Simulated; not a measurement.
# YSn3S6: from a guess to a relaxed structure, part 2 of 3

The task: take a trial cell of YSn3S6 to zero force and stress.

DFT PBE, scalar-relativistic, plane waves, PAW.

## (3) Coarse relaxation

Input file input.yaml:

```yaml
crystal:
  lattice:
    - [-4.25162033, 4.25162033, 4.25162033]
    - [4.25162033, -4.25162033, 4.25162033]
    - [4.25162033, 4.25162033, -4.25162033]
  atoms:
    - { symbol: "Y", position: [0.0, 0.0, 0.0] }
    - { symbol: Sn, position: [0.5, 0.0, 0.5] }
    - { symbol: Sn, position: [0.5, 0.5, 0.0] }
    - { symbol: Sn, position: [0.0, 0.5, 0.5] }
    - { symbol: S, position: [0.5, 0.70883922, 0.20883922] }
    - { symbol: S, position: [0.5, 0.29116078, 0.79116078] }
    - { symbol: S, position: [0.29116078, 0.79116078, 0.5] }
    - { symbol: S, position: [0.70883922, 0.20883922, 0.5] }
    - { symbol: S, position: [0.20883922, 0.5, 0.70883922] }
    - { symbol: S, position: [0.79116078, 0.5, 0.29116078] }
basis:
  ecutwfc: 420
kpoints:
  mp_grid: { grid: [4, 4, 4] }
hamiltonian:
  xc: pbe
scf:
  occupations: { method: gaussian, width: 0.1 }
  lower_state_search: "off"
output:
  forces: true
  stress: true
  eigenvalues: true
relax:
  adjacent_minimum: "off"
  f_tol: 0.04
  max_steps: 70
  cell: { stress_tol: 0.4 }
```

Run with:

```
$ dft run input.yaml --threads 1 --pin off --max-ram 2560MiB --backend cpu --events-out ev --progress --plain --runs-dir out
```

The program printed:

```text
Warning: RAYON_NUM_THREADS=1 ignored (pool sized by the plan → 1); use --threads N
Engine: dft, x86_64-unknown-linux-gnu
Pseudopotentials: kind: paw
Pseudopotential: Y, paw, valence charge 11, recommended cutoff 420 eV (normal), Y.paw
Pseudopotential: Sn, paw, valence charge 14, recommended cutoff 420 eV (normal), Sn.paw
Pseudopotential: S, paw, valence charge 6, recommended cutoff 420 eV (normal), S.paw
Functional definition: PBE
  parameter kappa = 0.804
  parameter beta = 0.06672455060314922
  exchange = pbe_x(kappa = kappa, mu = beta*pi^2/3)
  correlation = pbe_c(beta = beta)
Crystal: 10 atoms, lattice volume = 307.414 Å³
Basis set: ecut = 420 eV, 5979 PW (Γ), exchange–correlation on 100×100×100 points (8 copies of the dense FFT grid, shifted against one another)
Bands: 55, of which v1, the nominal top of the filled ones, is band 45 counted from 1 (44 counted from 0)
Symmetry: 24 space group operations
Space group: Im-3 (ITA 204), of the structure as read, at distance tolerance 6.7e-5 Å
k-points: 8 of 64
Non-local potential: Y, projectors of the file, l = 0: 3, l = 1: 2, l = 2: 2, l = 3: 1
Non-local potential: Sn, projectors of the file, l = 0: 2, l = 1: 2, l = 2: 2, l = 3: 2
Non-local potential: S, projectors of the file, l = 0: 2, l = 1: 2, l = 2: 2
PAW form: soft (Blöchl's): semilocal exchange-correlation on the pseudo side does not see the compensation charge
PAW one-centre angular grid: Y, 590 points (default); XC on 64 Gauss nodes
PAW one-centre angular grid: Sn, 590 points (default); XC on 64 Gauss nodes
PAW one-centre angular grid: S, 110 points (default); XC on 64 Gauss nodes
Initial density: superposition of atomic densities (neutral atoms: chi_scale 0, normalization atom), corrected by the library's trained network
Initial wavefunctions: pseudopotential atomic-orbital guess
Functional: x = pbe(κ = 0.804, μ = 0.2195149727645171), c = pbe(β = 0.06672455060314922)
SCF iter   1: F=—  HF=-27296.106755 eV  |F-HF|=—  |Δ(HF+E_count)|=         —  Δρ=5.46e-3  dr2=8.61e-2  ethr=1.77e-3  ⟨swp⟩=10.1  Hψ=2336  notcnv=0
preconditioner: auto → LDOS  [metal: Δε(μ)=0.039 eV  Ē_g=6.872 eV  σ=0.100 eV  W_gap=0.22  n_scr=54 (ndim 8)  ℏωp=14.0 eV  f_vac=0.123  D(μ)=13.90/eV (n_scr^D=134)  β→1.0]
SCF iter   2: F=—  HF=-27296.085819 eV  |F-HF|=—  |Δ(HF+E_count)|=   2.09e-2  Δρ=2.34e-3  dr2=3.30e-2  ethr=9.68e-5  ⟨swp⟩=3.1  Hψ=1142  notcnv=0  defer=13
SCF iter   3: F=—  HF=-27296.081777 eV  |F-HF|=—  |Δ(HF+E_count)|=   4.04e-3  Δρ=1.14e-3  dr2=7.79e-3  ethr=3.70e-5  ⟨swp⟩=2.0  Hψ=844  notcnv=0  defer=13
SCF iter   4: F=—  HF=-27296.080706 eV  |F-HF|=—  |Δ(HF+E_count)|=   1.07e-3  Δρ=6.01e-4  dr2=3.51e-3  ethr=8.76e-6  ⟨swp⟩=2.0  Hψ=690  notcnv=0  defer=13
SCF iter   5: F=—  HF=-27296.080501 eV  |F-HF|=—  |Δ(HF+E_count)|=   2.06e-4  Δρ=4.05e-4  dr2=1.66e-3  ethr=3.94e-6  ⟨swp⟩=2.0  Hψ=456  notcnv=0  defer=13
SCF iter   6: F=—  HF=-27296.080128 eV  |F-HF|=—  |Δ(HF+E_count)|=   3.73e-4  Δρ=2.34e-4  dr2=5.03e-4  ethr=1.87e-6  ⟨swp⟩=2.0  Hψ=473  notcnv=0  defer=13
SCF iter   7: F=—  HF=-27296.080064 eV  |F-HF|=—  |Δ(HF+E_count)|=   6.44e-5  Δρ=1.31e-4  dr2=1.04e-4  ethr=5.65e-7  ⟨swp⟩=3.2  Hψ=701  notcnv=0  defer=13
SCF iter   8: F=—  HF=-27296.080060 eV  |F-HF|=—  |Δ(HF+E_count)|=   3.83e-6  Δρ=2.91e-5  dr2=2.87e-6  ethr=1.17e-7  ⟨swp⟩=2.4  Hψ=799  notcnv=0  defer=13
SCF iter   9: F=—  HF=-27296.080074 eV  |F-HF|=—  |Δ(HF+E_count)|=   1.41e-5  Δρ=7.02e-6  dr2=1.46e-7  ethr=3.23e-9  ⟨swp⟩=2.8  Hψ=809  notcnv=0  defer=13
SCF iter  10: F=-27296.080074 eV  HF=-27296.080074 eV  |F-HF|=5.86e-9  |Δ(HF+E_count)|=   4.02e-8  Δρ=1.22e-6  dr2=4.71e-9  ethr=1.12e-10  ⟨swp⟩=12.1  Hψ=2249  notcnv=0
SCF 1 converged in 10 iterations: F = -27296.080074 eV  dr2 = 4.71e-9
relax step   1: F+E_penalty+E_count = -27296.08007399 eV  Δ(F+E_penalty+E_count) = +0.000e0 eV  max|allowed force component| = 2.332e1 eV/Å  Δτ_max = 0.0000 Å  P = +58.080 GPa  Ω = 307.414 Å³  (10 SCF iters, dr2 threshold 1.00e-7 eV, accepted)
Crystal: 10 atoms, lattice volume = 333.278 Å³
Basis set: ecut = 420 eV, 6531 PW (Γ), exchange–correlation on 100×100×100 points (8 copies of the dense FFT grid, shifted against one another)
Initial density: handed on by an earlier stage of this run
Initial wavefunctions: those handed on with the density
SCF iter   1: F=—  HF=-27318.042123 eV  |F-HF|=—  |Δ(HF+E_count)|=         —  Δρ=2.28e-2  dr2=3.01e0  ethr=3.10e-3  ⟨swp⟩=10.6  Hψ=2262  notcnv=0
preconditioner: auto → LDOS  [metal: Δε(μ)=0.118 eV  Ē_g=7.546 eV  σ=0.100 eV  W_gap=0.50  n_scr=54 (ndim 8)  ℏωp=14.5 eV  f_vac=0.158  D(μ)=4.55/eV (n_scr^D=18)  β→1.0]
SCF iter   2: F=—  HF=-27317.504736 eV  |F-HF|=—  |Δ(HF+E_count)|=   5.37e-1  Δρ=1.42e-2  dr2=8.97e-1  ethr=3.10e-3  ⟨swp⟩=3.0  Hψ=843  notcnv=0  defer=24
SCF iter   3: F=—  HF=-27317.242071 eV  |F-HF|=—  |Δ(HF+E_count)|=   2.63e-1  Δρ=5.19e-3  dr2=2.97e-1  ethr=1.01e-3  ⟨swp⟩=3.0  Hψ=702  notcnv=0  defer=24
SCF iter   4: F=—  HF=-27317.206459 eV  |F-HF|=—  |Δ(HF+E_count)|=   3.56e-2  Δρ=1.85e-3  dr2=2.68e-2  ethr=3.34e-4  ⟨swp⟩=1.6  Hψ=423  notcnv=0  defer=24
SCF iter   5: F=—  HF=-27317.203122 eV  |F-HF|=—  |Δ(HF+E_count)|=   3.34e-3  Δρ=3.43e-4  dr2=6.92e-4  ethr=3.01e-5  ⟨swp⟩=3.1  Hψ=755  notcnv=0  defer=21
SCF iter   6: F=—  HF=-27317.203516 eV  |F-HF|=—  |Δ(HF+E_count)|=   3.93e-4  Δρ=3.33e-4  dr2=1.11e-3  ethr=7.77e-7  ⟨swp⟩=2.1  Hψ=726  notcnv=0  defer=21
SCF iter   7: F=—  HF=-27317.203429 eV  |F-HF|=—  |Δ(HF+E_count)|=   8.68e-5  Δρ=8.44e-5  dr2=6.29e-5  ethr=7.77e-7  ⟨swp⟩=3.1  Hψ=801  notcnv=0  defer=17
SCF iter   8: F=-27317.203426 eV  HF=-27317.203426 eV  |F-HF|=2.10e-7  |Δ(HF+E_count)|=   2.93e-6  Δρ=8.27e-6  dr2=2.01e-7  ethr=1.12e-9  ⟨swp⟩=13.1  Hψ=2442  notcnv=0
SCF 2 converged in 8 iterations: F = -27317.203426 eV  dr2 = 2.01e-7
relax step   2: F+E_penalty+E_count = -27317.20342623 eV  Δ(F+E_penalty+E_count) = -2.112e1 eV  max|allowed force component| = 5.440e0 eV/Å  Δτ_max = 0.1905 Å  P = +25.126 GPa  Ω = 333.278 Å³  energy of the carried Pulay correction = -2.176e-2 eV  (8 SCF iters, dr2 threshold 1.00e-6 eV, accepted)
Crystal: 10 atoms, lattice volume = 370.538 Å³
Basis set: ecut = 420 eV, 7155 PW (Γ), exchange–correlation on 100×100×100 points (8 copies of the dense FFT grid, shifted against one another)
iter 1 solved again at ethr=8.36e-4 eV; its pass at ethr=3.10e-3 eV (dr2=7.44e-1 eV) is discarded
SCF iter   1: F=—  HF=-27322.604904 eV  |F-HF|=—  |Δ(HF+E_count)|=         —  Δρ=9.01e-3  dr2=7.47e-1  ethr=8.36e-4  ⟨swp⟩=1.1  Hψ=2493  notcnv=0
preconditioner: auto → LDOS  [insulator: Δε(μ)=0.159 eV  Ē_g=6.767 eV  σ=0.100 eV  W_gap=0.53  n_scr=54 (ndim 8)  ℏωp=13.8 eV  f_vac=0.184  D(μ)=4.49/eV (n_scr^D=18)  ε∞_Penn≈5.1  β→1.0]
SCF iter   2: F=—  HF=-27322.473021 eV  |F-HF|=—  |Δ(HF+E_count)|=   1.32e-1  Δρ=4.48e-3  dr2=1.87e-1  ethr=8.36e-4  ⟨swp⟩=3.0  Hψ=803  notcnv=0
SCF iter   3: F=—  HF=-27322.445189 eV  |F-HF|=—  |Δ(HF+E_count)|=   2.78e-2  Δρ=1.58e-3  dr2=2.28e-2  ethr=2.11e-4  ⟨swp⟩=2.0  Hψ=712  notcnv=0  defer=1
SCF iter   4: F=—  HF=-27322.442688 eV  |F-HF|=—  |Δ(HF+E_count)|=   2.50e-3  Δρ=4.85e-4  dr2=1.96e-3  ethr=2.57e-5  ⟨swp⟩=1.4  Hψ=523  notcnv=0  defer=1
SCF iter   5: F=—  HF=-27322.442488 eV  |F-HF|=—  |Δ(HF+E_count)|=   2.00e-4  Δρ=1.03e-4  dr2=5.30e-5  ethr=2.20e-6  ⟨swp⟩=2.6  Hψ=759  notcnv=0  defer=1
SCF iter   6: F=—  HF=-27322.442392 eV  |F-HF|=—  |Δ(HF+E_count)|=   9.55e-5  Δρ=4.81e-5  dr2=1.33e-5  ethr=5.96e-8  ⟨swp⟩=2.0  Hψ=783  notcnv=0  defer=1
SCF iter   7: F=—  HF=-27322.442396 eV  |F-HF|=—  |Δ(HF+E_count)|=   3.59e-6  Δρ=1.56e-5  dr2=1.98e-6  ethr=1.49e-8  ⟨swp⟩=2.0  Hψ=785  notcnv=0  defer=1
SCF iter   8: F=-27322.442396 eV  HF=-27322.442396 eV  |F-HF|=1.32e-8  |Δ(HF+E_count)|=   3.60e-7  Δρ=1.91e-6  dr2=1.90e-8  ethr=1.12e-9  ⟨swp⟩=10.2  Hψ=1871  notcnv=0
SCF 3 converged in 8 iterations: F = -27322.442396 eV  dr2 = 1.90e-8
relax step   3: F+E_penalty+E_count = -27322.44239636 eV  Δ(F+E_penalty+E_count) = -5.239e0 eV  max|allowed force component| = 2.558e0 eV/Å  Δτ_max = 0.0361 Å  P = +13.644 GPa  Ω = 370.538 Å³  energy of the carried Pulay correction = -5.020e-2 eV  (8 SCF iters, dr2 threshold 1.00e-6 eV, accepted)
[... 12 lines left out ...]
relax step   4: F+E_penalty+E_count = -27325.68605908 eV  Δ(F+E_penalty+E_count) = -3.244e0 eV  max|allowed force component| = 1.078e0 eV/Å  Δτ_max = 0.0281 Å  P = +5.201 GPa  Ω = 423.836 Å³  energy of the carried Pulay correction = -8.591e-2 eV  (7 SCF iters, dr2 threshold 1.00e-6 eV, accepted)
[... 14 lines left out ...]
relax step   5: F+E_penalty+E_count = -27326.70195887 eV  Δ(F+E_penalty+E_count) = -1.016e0 eV  max|allowed force component| = 3.150e-1 eV/Å  Δτ_max = 0.0283 Å  P = +0.192 GPa  Ω = 483.561 Å³  energy of the carried Pulay correction = -1.204e-1 eV  (8 SCF iters, dr2 threshold 1.00e-6 eV, accepted)
[... 9 lines left out ...]
relax step   6: F+E_penalty+E_count = -27326.77344358 eV  Δ(F+E_penalty+E_count) = -7.148e-2 eV  max|allowed force component| = 5.968e-3 eV/Å  Δτ_max = 0.0657 Å  P = -0.049 GPa  Ω = 483.708 Å³  energy of the carried Pulay correction = -1.204e-1 eV  (5 SCF iters, dr2 threshold 1.00e-6 eV, accepted)
Basis set: ecut = 420 eV, 9453 PW (Γ), exchange–correlation on 120×120×120 points (8 copies of the dense FFT grid, shifted against one another)
Initial wavefunctions: pseudopotential atomic-orbital guess (no wavefunctions were taken with the density)
iter 1 solved again at ethr=6.43e-7 eV; its pass at ethr=3.10e-3 eV (dr2=5.72e-4 eV) is discarded
SCF iter   1: F=—  HF=-27326.905925 eV  |F-HF|=—  |Δ(HF+E_count)|=         —  Δρ=5.54e-4  dr2=3.56e-4  ethr=6.43e-7  ⟨swp⟩=3.0  Hψ=2840  notcnv=0
preconditioner: auto → LDOS  [metal: Δε(μ)=0.044 eV  Ē_g=5.565 eV  σ=0.100 eV  W_gap=0.24  n_scr=78 (ndim 8)  ℏωp=12.1 eV  f_vac=0.254  D(μ)=12.54/eV (n_scr^D=78)  β→1.0]
SCF iter   2: F=—  HF=-27326.906521 eV  |F-HF|=—  |Δ(HF+E_count)|=   5.97e-4  Δρ=1.93e-4  dr2=1.44e-4  ethr=4.00e-7  ⟨swp⟩=2.0  Hψ=765  notcnv=0
SCF iter   3: F=—  HF=-27326.906436 eV  |F-HF|=—  |Δ(HF+E_count)|=   8.49e-5  Δρ=3.88e-5  dr2=6.11e-6  ethr=1.62e-7  ⟨swp⟩=2.0  Hψ=708  notcnv=0
SCF iter   4: F=—  HF=-27326.906575 eV  |F-HF|=—  |Δ(HF+E_count)|=   1.38e-4  Δρ=7.10e-6  dr2=5.74e-7  ethr=6.86e-9  ⟨swp⟩=2.0  Hψ=759  notcnv=0
SCF iter   5: F=—  HF=-27326.906575 eV  |F-HF|=—  |Δ(HF+E_count)|=   3.73e-8  Δρ=2.49e-6  dr2=8.37e-8  ethr=6.44e-10  ⟨swp⟩=2.2  Hψ=789  notcnv=0
SCF iter   6: F=-27326.906575 eV  HF=-27326.906575 eV  |F-HF|=1.89e-9  |Δ(HF+E_count)|=   3.95e-9  Δρ=5.41e-7  dr2=2.79e-9  ethr=7.19e-12  ⟨swp⟩=5.0  Hψ=1773  notcnv=0
SCF 7 converged in 6 iterations: F = -27326.906575 eV  dr2 = 2.79e-9
relax step   7: F+E_penalty+E_count = -27326.90657463 eV  Δ(F+E_penalty+E_count) = -1.331e-1 eV  max|allowed force component| = 5.892e-3 eV/Å  Δτ_max = 0.0000 Å  P = +0.233 GPa  Ω = 483.708 Å³  stress off target by 2.33e-1 GPa  SCF on the basis re-selected at this cell (its energy is not comparable with the rows above)  (6 SCF iters)
basis re-selected at this cell: Δ(F+E_penalty+E_count) = -1.331e-1 eV, ΔP = +0.282 GPa vs the last step (what re-selecting the basis moved, of the pressure what is left beyond the Pulay correction that the steps carried, after the strain that the cell walked since its last selection, with what the two solves' SCF thresholds leave and, on support functions, any second-order correction that the steps lacked; it is no measure of the basis error at this ecutwfc). The dense FFT grid was sized anew with the basis: this SCF ran on 60×60×60 points, the steps before it on 50×50×50, so part of this shift can come from that change (see relax.cell in the input reference). This SCF's stress stands 2.33e-1 GPa from its target on what of the cell is left free (relax.cell.stress_tol is 4.00e-1 GPa) and its largest allowed force component is 5.89e-3 eV/Å (relax.f_tol is 4.00e-2 eV/Å): within both
SCF converged after 6 iterations
Free energy (F): -27326.906575 eV
Harris-Foulkes:  -27326.906575 eV  (|F-HF|=1.89e-9)
Internal energy: -27326.844151 eV  (E = F + TS)
E sigma→0 (E₀):  -27326.875363 eV
Entropy (-TS):   -0.062424 eV (-6.242 meV/atom)
Fermi energy:    1.102267 eV
--- Per-component energies (eV) ---
  E_band       = -1026.673992
  E_kinetic    = 1480.664687
  E_local      = -8311.540538  (includes V_loc(G=0)·N_el)
  E_nonlocal   = 128.860546
  E_hartree    = 3911.605834
  E_xc         = -1887.532229
  E_vxc        = -989.991999  (∫ρ·V_xc dr)
  E_paw        = -18841.767572  (= ΣΔE_a)
  E_vpaw       = -1157.878513  (= ΣTr[D̂ρ^β])
  E_aug_tail   = 0.000012  (compensation charges beyond the density's cutoff)
  E_ewald      = -3807.134891
  E_smearing   = -0.062424  (= −TS)
  E_closure    = -0.000000  (closes the sum)
  Σ components = -27326.906575   (vs F -27326.906575, Δ=0.00e0)
--- Forces (eV/Å), atoms counted from 1 ---
  atom   1  Y     -0.00000000     0.00000000     0.00000000
  atom   2  Sn     0.00000000    -0.00000000    -0.00000000
  atom   3  Sn    -0.00000000     0.00000000    -0.00000000
  atom   4  Sn     0.00000000     0.00000000    -0.00000000
  atom   5  S      0.00589244    -0.00000000     0.00000000
  atom   6  S     -0.00589244    -0.00000000     0.00000000
  atom   7  S     -0.00000000     0.00000000    -0.00589244
  atom   8  S     -0.00000000    -0.00000000     0.00589244
  atom   9  S     -0.00000000     0.00589244     0.00000000
  atom  10  S     -0.00000000    -0.00589244     0.00000000
  max |Σ_I F_I| component: 9.25e-18 eV/Å
--- Stress (GPa, compression-positive) ---
        0.233127      -0.000000       0.000000
       -0.000000       0.233127       0.000000
        0.000000      -0.000000       0.233127
  P = ⅓ Tr σ = 0.2331 GPa (2.331 kbar)
--- Band table (eV; the first three rows and the last of 8) ---
  k-point 0: bands = ["-45.1868", "-24.9684", "-24.9684", "-24.9684", "-20.4401", "-20.4356", "-20.4356", "-20.4130", "-20.4130", "-20.3903", "-20.3341", "-20.3341", "-20.3341", "-20.3336", "-20.3336", "-20.3336", "-20.2471", "-20.2471", "-20.2471", "-11.6484", "-10.6051", "-10.6051", "-10.6051", "-10.3932", "-10.3932", "-6.1081", "-6.1081", "-3.3922", "-3.3922", "-3.3922", "-2.3346", "-0.6944", "-0.6944", "-0.6944", "-0.6590", "-0.6590", "-0.6590", "0.3067", "0.3067", "0.3067", "0.3444", "0.7036", "0.9420", "0.9420", "0.9420", "1.2374", "1.2374", "1.3541", "1.3541", "1.3541", "3.0792", "3.0792", "3.0792", "3.9923", "3.9923"]
  k-point 1: bands = ["-45.1868", "-24.9684", "-24.9684", "-24.9684", "-20.4390", "-20.4347", "-20.4332", "-20.4149", "-20.4119", "-20.3939", "-20.3341", "-20.3341", "-20.3341", "-20.3336", "-20.3336", "-20.3336", "-20.2471", "-20.2471", "-20.2471", "-11.5733", "-10.9449", "-10.7127", "-10.6053", "-10.2456", "-10.0972", "-6.3366", "-6.0205", "-4.0990", "-3.3854", "-2.8467", "-1.4635", "-1.0358", "-0.9812", "-0.6399", "-0.5947", "-0.4051", "-0.1742", "-0.1420", "0.1625", "0.1946", "0.4561", "0.7800", "0.8029", "0.9355", "1.0328", "1.2388", "1.2590", "1.3523", "1.3550", "1.3550", "2.6686", "3.0527", "3.1065", "3.2700", "3.5487"]
  k-point 2: bands = ["-45.1868", "-24.9684", "-24.9684", "-24.9684", "-20.4383", "-20.4330", "-20.4306", "-20.4173", "-20.4096", "-20.3989", "-20.3341", "-20.3341", "-20.3341", "-20.3336", "-20.3336", "-20.3336", "-20.2471", "-20.2471", "-20.2471", "-11.4217", "-11.2234", "-10.7751", "-10.6055", "-10.1410", "-9.9385", "-6.5326", "-5.8965", "-4.5707", "-3.3786", "-1.9108", "-1.3799", "-1.2819", "-1.1670", "-0.5488", "-0.5079", "-0.4031", "-0.1363", "0.0148", "0.3526", "0.3577", "0.3650", "0.7422", "0.8280", "0.9430", "1.0621", "1.1057", "1.2928", "1.3360", "1.3550", "1.3570", "1.4205", "3.0263", "3.2020", "3.4352", "3.7213"]
  k-point 7: bands = ["-45.1868", "-24.9684", "-24.9684", "-24.9684", "-20.4392", "-20.4392", "-20.4285", "-20.4260", "-20.3974", "-20.3974", "-20.3341", "-20.3341", "-20.3341", "-20.3336", "-20.3336", "-20.3336", "-20.2471", "-20.2471", "-20.2471", "-11.3111", "-11.3111", "-10.6058", "-10.6058", "-10.6058", "-9.5611", "-7.3837", "-3.9262", "-3.9262", "-3.3732", "-3.3732", "-3.3732", "-0.9234", "-0.9234", "-0.9234", "-0.6126", "-0.6126", "-0.6126", "0.6520", "0.6520", "0.6520", "0.7045", "0.9118", "0.9118", "0.9118", "1.2207", "1.2207", "1.3524", "1.3524", "1.3524", "2.0015", "2.0015", "2.8584", "2.8584", "2.8584", "4.5646"]
--- Relaxed structure (6 steps of the walk, 6 accepted, 1 SCFs on fresh bases) ---
  F+E_penalty+E_count = -27326.90657463 eV   max|allowed force component| = 5.892e-3 eV/Å   (the final SCF, on the basis selected at the relaxed cell)
  cell:  # Å, volume = 483.7083 Å³
    - [-4.945093494819465, 4.945093494819465, 4.945093494819465]
    - [4.945093494819465, -4.945093494819465, 4.945093494819465]
    - [4.945093494819465, 4.945093494819465, -4.945093494819465]
  atoms:
    - { symbol: Y, position: [-6.528234757883223e-19, -5.712205413147796e-19, 8.160293447354106e-20] }
    - { symbol: Sn, position: [0.5, -5.712205413147802e-19, 0.5] }
    - { symbol: Sn, position: [0.5, 0.5, 8.160293447354403e-20] }
    - { symbol: Sn, position: [-6.528234757883254e-19, 0.5, 0.5] }
    - { symbol: S, position: [0.5, 0.7498436373909804, 0.24984363739098037] }
    - { symbol: S, position: [0.5, 0.2501563626090197, 0.7501563626090197] }
    - { symbol: S, position: [0.2501563626090197, 0.7501563626090197, 0.5] }
    - { symbol: S, position: [0.7498436373909804, 0.24984363739098037, 0.5] }
    - { symbol: S, position: [0.24984363739098037, 0.5, 0.7498436373909804] }
    - { symbol: S, position: [0.7501563626090197, 0.5, 0.2501563626090197] }
```

Wall time 65 s (1 thread of Intel Xeon Platinum 8488C (Sapphire Rapids), shared host); peak memory 0.85 GiB.

The steps of the relaxation:

```
step  E - E(step 1) (eV/cell)  largest force component (eV/Å)  pressure (GPa)  volume (Å³)
   1                   0.0000                         23.3202           58.08       307.41
   2                 -21.1234                          5.4395           25.13       333.28
   3                 -26.3623                          2.5581           13.64       370.54
   4                 -29.6060                          1.0784            5.20       423.84
   5                 -30.6219                          0.3150            0.19       483.56
   6                 -30.6934                          0.0060           -0.05       483.71
   7                 -30.8265                          0.0059            0.23       483.71
```

Step 1 is the start. Step 7 repeats the geometry before it on a plane-wave basis chosen anew for that cell, so its energy need not be comparable with the rows above.

Lengths and angles in the start's conventional setting:

|  | before | after | change |
| --- | --- | --- | --- |
| a (Å) | 8.503 | 9.890 | +16.3 % |
| b (Å) | 8.503 | 9.890 | +16.3 % |
| c (Å) | 8.503 | 9.890 | +16.3 % |
| volume (Å³/atom) | 30.74 | 48.37 | +57.3 % |
| shortest distance (Å) | 1.776 | 2.471 | +39.1 % |
| space group (0.01 Å) | Im-3 | Im-3m | changed |

Forces and stress were held to the start's 24 operations: a distortion of lower symmetry was not tested.

(Part 2 of 3 ends here.)
